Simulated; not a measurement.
Runs of the program on NaTiO2. It takes space group R-3m (No. 166, trigonal). Conventional cell: a = 3.013 Å, b = 3.013 Å, c = 16.197 Å, α = 90.00°, β = 90.00°, γ = 120.00°. Around Ti (site symmetry -3m) lie 6 O at 2.07 Å. Na (site symmetry -3m) has 6 O at 2.35 Å as nearest neighbours. O (site symmetry 3m) has 3 Ti at 2.07 Å and 3 Na at 2.35 Å as nearest neighbours. The cell comes from a database or a generator and needn't be the stable form of this composition.

```csv
task,level,cell,smearing,points for each segment of the path,gap on the mesh (eV),pressure (GPa),largest force (eV/Å)
single point,PBE,as given,gaussian 0.011 eV,-,none,1.8,0.21
band structure,LDA,as given,fermi-dirac 0.05 eV,14,none,(a),0.20
band structure,PBE,as given,fermi-dirac 0.05 eV,14,none,1.9,0.20
relaxation of cell and atoms,PBE,relaxed,fermi-dirac 0.05 eV,-,none,0.0,-
```

Alike in all rows: potentials or basis built-in PAW; no spin polarisation; k mesh 10 × 10 × 10; cutoff (eV) 420.

**Question.** Fill in the values left out.

**Answer.** (a) -9.7.

Caveats: an odd number of electrons without spin polarisation forces a metal; a magnetic or distorted state may lie lower; semilocal functionals often make such compounds metallic where correlation or magnetic order opens a gap, which also shifts bond lengths; the PAW data sets come from PBE, with cores solved anew for the run's functional, which leaves a small shift of forces and pressure (some runs); the plane-wave basis is chosen anew once the cell has moved, so the energies of steps on either side of that aren't comparable (some runs).

A gap of «none» marks a metal or a gap under the smearing width.

Wall times with 4 atoms in the input: PBE single point, 3.1 s; PBE band structure, 6.9 s; LDA band structure, 7.8 s; PBE cell relaxation, 29 s. They ran on one thread of Intel Xeon at 2.3 GHz. Launch command: `dft run input.yaml --threads 1 --pin off --max-ram 3584MiB --backend cpu --events-out ev --progress --plain --runs-dir out`. The times give a sense of scale, and aren't a controlled comparison. The hosts were shared, so the times are rough. The program was a development build.
